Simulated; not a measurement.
**GaP: Mo on a Ga site**

What does Mo on a Ga site do to the electrons of GaP? The defect is relaxed in a supercell and its densities are compared with the perfect crystal's.

Computed with an electronic-structure code (DFT PBE, scalar-relativistic, plane waves, PAW, unless a step's input says otherwise).

## Step 1: The structure to begin with

Symmetry: F-43m, No. 216, cubic system. The conventional cell has a = 5.451 Å, b = 5.451 Å, c = 5.451 Å, α = 90.00°, β = 90.00°, γ = 90.00°. Around Ga (site symmetry -43m) lie 4 P at 2.36 Å. Around P (site symmetry -43m) lie 4 Ga at 2.36 Å.

Structure file:

```xyz
54
Lattice="0.0000 8.1758 8.1758 8.1758 0.0000 8.1758 8.1758 8.1758 0.0000" Properties=species:S:1:pos:R:3 pbc="T T T"
Ga    0.0000    0.0000    0.0000
Ga    2.7252    2.7252    0.0000
Ga    5.4505    5.4505    0.0000
Ga    2.7252    0.0000    2.7252
Ga    5.4505    2.7252    2.7252
Ga    8.1758    5.4505    2.7252
Ga    5.4505    0.0000    5.4505
Ga    8.1758    2.7252    5.4505
Ga   10.9010    5.4505    5.4505
Ga    0.0000    2.7252    2.7252
Ga    2.7252    5.4505    2.7252
Ga    5.4505    8.1758    2.7252
Ga    2.7252    2.7252    5.4505
Ga    5.4505    5.4505    5.4505
Ga    8.1758    8.1758    5.4505
Ga    5.4505    2.7252    8.1758
Ga    8.1758    5.4505    8.1758
Ga   10.9010    8.1758    8.1758
Ga    0.0000    5.4505    5.4505
Ga    2.7252    8.1758    5.4505
Ga    5.4505   10.9010    5.4505
Ga    2.7252    5.4505    8.1758
Ga    5.4505    8.1758    8.1758
Ga    8.1758   10.9010    8.1758
Ga    5.4505    5.4505   10.9010
Ga    8.1758    8.1758   10.9010
Ga   10.9010   10.9010   10.9010
P     1.3626    1.3626    1.3626
P     4.0879    4.0879    1.3626
P     6.8131    6.8131    1.3626
P     4.0879    1.3626    4.0879
P     6.8131    4.0879    4.0879
P     9.5384    6.8131    4.0879
P     6.8131    1.3626    6.8131
P     9.5384    4.0879    6.8131
P    12.2636    6.8131    6.8131
P     1.3626    4.0879    4.0879
P     4.0879    6.8131    4.0879
P     6.8131    9.5384    4.0879
P     4.0879    4.0879    6.8131
P     6.8131    6.8131    6.8131
P     9.5384    9.5384    6.8131
P     6.8131    4.0879    9.5384
P     9.5384    6.8131    9.5384
P    12.2636    9.5384    9.5384
P     1.3626    6.8131    6.8131
P     4.0879    9.5384    6.8131
P     6.8131   12.2636    6.8131
P     4.0879    6.8131    9.5384
P     6.8131    9.5384    9.5384
P     9.5384   12.2636    9.5384
P     6.8131    6.8131   12.2636
P     9.5384    9.5384   12.2636
P    12.2636   12.2636   12.2636
```

The runs take a perfect supercell of 54 atoms; the defect goes to fractional position (0.000, 0.000, 0.000).

## Step 2: The perfect supercell

Contents of input.yaml:

```yaml
crystal:
  lattice:
    - [0.0, 8.17575, 8.17575]
    - [8.17575, 0.0, 8.17575]
    - [8.17575, 8.17575, 0.0]
  atoms:
    - { symbol: Ga, position: [0.0, 0.0, 0.0] }
    - { symbol: Ga, position: [0.0, 0.0, 0.333333] }
    - { symbol: Ga, position: [0.0, 0.0, 0.666667] }
    - { symbol: Ga, position: [0.0, 0.333333, 0.0] }
    - { symbol: Ga, position: [0.0, 0.333333, 0.333333] }
    - { symbol: Ga, position: [0.0, 0.333333, 0.666667] }
    - { symbol: Ga, position: [0.0, 0.666667, 0.0] }
    - { symbol: Ga, position: [0.0, 0.666667, 0.333333] }
    - { symbol: Ga, position: [0.0, 0.666667, 0.666667] }
    - { symbol: Ga, position: [0.333333, 0.0, 0.0] }
    - { symbol: Ga, position: [0.333333, 0.0, 0.333333] }
    - { symbol: Ga, position: [0.333333, 0.0, 0.666667] }
    - { symbol: Ga, position: [0.333333, 0.333333, 0.0] }
    - { symbol: Ga, position: [0.333333, 0.333333, 0.333333] }
    - { symbol: Ga, position: [0.333333, 0.333333, 0.666667] }
    - { symbol: Ga, position: [0.333333, 0.666667, 0.0] }
    - { symbol: Ga, position: [0.333333, 0.666667, 0.333333] }
    - { symbol: Ga, position: [0.333333, 0.666667, 0.666667] }
    - { symbol: Ga, position: [0.666667, 0.0, 0.0] }
    - { symbol: Ga, position: [0.666667, 0.0, 0.333333] }
    - { symbol: Ga, position: [0.666667, 0.0, 0.666667] }
    - { symbol: Ga, position: [0.666667, 0.333333, 0.0] }
    - { symbol: Ga, position: [0.666667, 0.333333, 0.333333] }
    - { symbol: Ga, position: [0.666667, 0.333333, 0.666667] }
    - { symbol: Ga, position: [0.666667, 0.666667, 0.0] }
    - { symbol: Ga, position: [0.666667, 0.666667, 0.333333] }
    - { symbol: Ga, position: [0.666667, 0.666667, 0.666667] }
    - { symbol: P, position: [0.083333, 0.083333, 0.083333] }
    - { symbol: P, position: [0.083333, 0.083333, 0.416667] }
    - { symbol: P, position: [0.083333, 0.083333, 0.75] }
    - { symbol: P, position: [0.083333, 0.416667, 0.083333] }
    - { symbol: P, position: [0.083333, 0.416667, 0.416667] }
    - { symbol: P, position: [0.083333, 0.416667, 0.75] }
    - { symbol: P, position: [0.083333, 0.75, 0.083333] }
    - { symbol: P, position: [0.083333, 0.75, 0.416667] }
    - { symbol: P, position: [0.083333, 0.75, 0.75] }
    - { symbol: P, position: [0.416667, 0.083333, 0.083333] }
    - { symbol: P, position: [0.416667, 0.083333, 0.416667] }
    - { symbol: P, position: [0.416667, 0.083333, 0.75] }
    - { symbol: P, position: [0.416667, 0.416667, 0.083333] }
    - { symbol: P, position: [0.416667, 0.416667, 0.416667] }
    - { symbol: P, position: [0.416667, 0.416667, 0.75] }
    - { symbol: P, position: [0.416667, 0.75, 0.083333] }
    - { symbol: P, position: [0.416667, 0.75, 0.416667] }
    - { symbol: P, position: [0.416667, 0.75, 0.75] }
    - { symbol: P, position: [0.75, 0.083333, 0.083333] }
    - { symbol: P, position: [0.75, 0.083333, 0.416667] }
    - { symbol: P, position: [0.75, 0.083333, 0.75] }
    - { symbol: P, position: [0.75, 0.416667, 0.083333] }
    - { symbol: P, position: [0.75, 0.416667, 0.416667] }
    - { symbol: P, position: [0.75, 0.416667, 0.75] }
    - { symbol: P, position: [0.75, 0.75, 0.083333] }
    - { symbol: P, position: [0.75, 0.75, 0.416667] }
    - { symbol: P, position: [0.75, 0.75, 0.75] }
basis:
  ecutwfc: 420
  fft_grid_basis: typed
kpoints:
  mp_grid: { grid: [1, 1, 1] }
hamiltonian:
  xc: pbe
  pseudopotentials: { kind: paw }
scf:
  occupations: { method: gaussian, width: 0.05 }
output:
  forces: true
  stress: false
  eigenvalues: true
  bader: false
  write_density: true
  volumetric_format: npy
```

Started as:

```
> dft run input.yaml --threads 8 --pin off --max-ram 16384MiB --backend cpu --events-out ev --progress --plain --runs-dir out
```

The program printed (excerpt; [...] marks lines left out):

```text
Warning: the atoms were moved onto the symmetric positions of the space group found under crystal.symmetry.tolerance 1.0e-5 (fractional; no operation is sought that the atoms, as they stand in a round, miss by more than twice it, and no atom is moved by as much as it), and the run uses [...]
Warning: RAYON_NUM_THREADS=8 ignored (pool sized by the plan → 8); use --threads N
[...]
Pseudopotentials: kind: paw
Pseudopotential: Ga, paw, valence charge 13, recommended cutoff 420 eV (normal), Ga.paw
Pseudopotential: P, paw, valence charge 5, recommended cutoff 420 eV (normal), P.paw
Functional definition: PBE
[...]
Crystal: 54 atoms, lattice volume = 1092.981 Å³
Basis set: ecut = 420 eV, 21331 PW (Γ), exchange–correlation on 160×160×160 points (8 copies of the dense FFT grid, shifted against one another)
[...]
k-points: 1
[...]
SCF iter   1: F=—  HF=-122554.375155 eV  |F-HF|=—  |Δ(HF+E_count)|=         —  Δρ=4.86e-3  dr2=3.73e-1  ethr=1.77e-3  ⟨swp⟩=9.0  Hψ=1367  notcnv=0
[...]
SCF iter   8: F=-122554.278903 eV  HF=-122554.278903 eV  |F-HF|=1.00e-8  |Δ(HF+E_count)|=   3.11e-7  Δρ=5.12e-7  dr2=1.89e-9  ethr=1.03e-11  ⟨swp⟩=2.0  Hψ=792  notcnv=0
[...]
SCF converged after 8 iterations
Free energy (F): -122554.278903 eV
[...]
E sigma→0 (E₀):  -122554.278903 eV
Fermi energy:    8.056502 eV
[...]
--- Forces (eV/Å), atoms counted from 1 ---
  atom   1  Ga     0.00000000    -0.00000000     0.00000000
  atom   2  Ga     0.00000000    -0.00000000     0.00000000
  atom   3  Ga     0.00000000    -0.00000000     0.00000000
  atom   4  Ga     0.00000000    -0.00000000    -0.00000000
  atom   5  Ga     0.00000000    -0.00000000     0.00000000
  atom   6  Ga     0.00000000    -0.00000000     0.00000000
  atom   7  Ga     0.00000000    -0.00000000     0.00000000
  atom   8  Ga     0.00000000    -0.00000000     0.00000000
[...]
--- Band table (eV) ---
[...]
```

Run time: 4.1 s. Hardware: 8 threads of Arm Neoverse V2, shared host; peak memory 1.3 GiB.

## Step 3: Relaxing the defect cell

Atoms within 3.2 Å of the site are nudged at random by about 0.03 Å and given small starting moments, so that symmetry and spin can break.

input.yaml: that of step 2 with these lines changed.

```diff
@@ -6,3 +6,3 @@
   atoms:
-    - { symbol: Ga, position: [0.0, 0.0, 0.0] }
+    - { symbol: Mo, position: [-0.0038520361, 0.0019031256, 0.0056361147], spin: 0.5 }
     - { symbol: Ga, position: [0.0, 0.0, 0.333333] }
@@ -33,5 +33,5 @@
     - { symbol: Ga, position: [0.666667, 0.666667, 0.666667] }
-    - { symbol: P, position: [0.083333, 0.083333, 0.083333] }
+    - { symbol: P, position: [0.0822225253, 0.0846116591, 0.0842352611], spin: 0.5 }
     - { symbol: P, position: [0.083333, 0.083333, 0.416667] }
-    - { symbol: P, position: [0.083333, 0.083333, 0.75] }
+    - { symbol: P, position: [0.0808326157, 0.0839027955, 0.7516602764], spin: 0.5 }
     - { symbol: P, position: [0.083333, 0.416667, 0.083333] }
@@ -39,3 +39,3 @@
     - { symbol: P, position: [0.083333, 0.416667, 0.75] }
-    - { symbol: P, position: [0.083333, 0.75, 0.083333] }
+    - { symbol: P, position: [0.0867028549, 0.7500521602, 0.083892555], spin: 0.5 }
     - { symbol: P, position: [0.083333, 0.75, 0.416667] }
@@ -51,3 +51,3 @@
     - { symbol: P, position: [0.416667, 0.75, 0.75] }
-    - { symbol: P, position: [0.75, 0.083333, 0.083333] }
+    - { symbol: P, position: [0.7520365901, 0.0837689607, 0.0832946833], spin: 0.5 }
     - { symbol: P, position: [0.75, 0.083333, 0.416667] }
@@ -60,2 +60,4 @@
     - { symbol: P, position: [0.75, 0.75, 0.75] }
+magnetization:
+  spin_polarized: true
 basis:
@@ -73,5 +75,10 @@
   stress: false
-  eigenvalues: true
+  eigenvalues: false
   bader: false
-  write_density: true
+  write_density: false
   volumetric_format: npy
+  populations: true
+relax:
+  adjacent_minimum: "off"
+  max_steps: 30
+  f_tol: 0.05
```

Started as:

```
> dft run input.yaml --threads 8 --pin off --max-ram 16384MiB --backend cpu --events-out ev --progress --plain --runs-dir out
```

The program printed (excerpt; [...] marks lines left out):

```text
settings of this run that can trade accuracy for cost: output.eigenvalues: false. Do not mix this run's numbers with those of runs without the same settings; the input reference describes each key
Warning: RAYON_NUM_THREADS=8 ignored (pool sized by the plan → 8); use --threads N
[...]
Pseudopotentials: kind: paw
Pseudopotential: Mo, paw, valence charge 14, recommended cutoff 420 eV (normal), Mo.paw
[...]
    45      P      4.9700    -0.0211
    46      P      5.0425     0.0087
    47      P      5.0426     0.0094
    48      P      5.0425     0.0087
    49      P      5.0470    -0.0000
    50      P      5.0424     0.0094
    51      P      5.0428     0.0084
    52      P      5.0426     0.0084
    53      P      5.0473    -0.0005
  spilling = 0.002864 (of n_electrons = 487.000000)
settings of this run that can trade accuracy for cost: output.eigenvalues: false. Do not mix this run's numbers with those of runs without the same settings; the input reference describes each key
```

It took 55 s on 8 threads of Arm Neoverse V2, shared host; peak memory 2.1 GiB.

```tsv
step	energy from step 1 (eV)	largest force component (eV/Å)
1	0.000	0.990
2	-0.088	0.164
3	-0.095	0.021
```

[end of part 1 of 4]
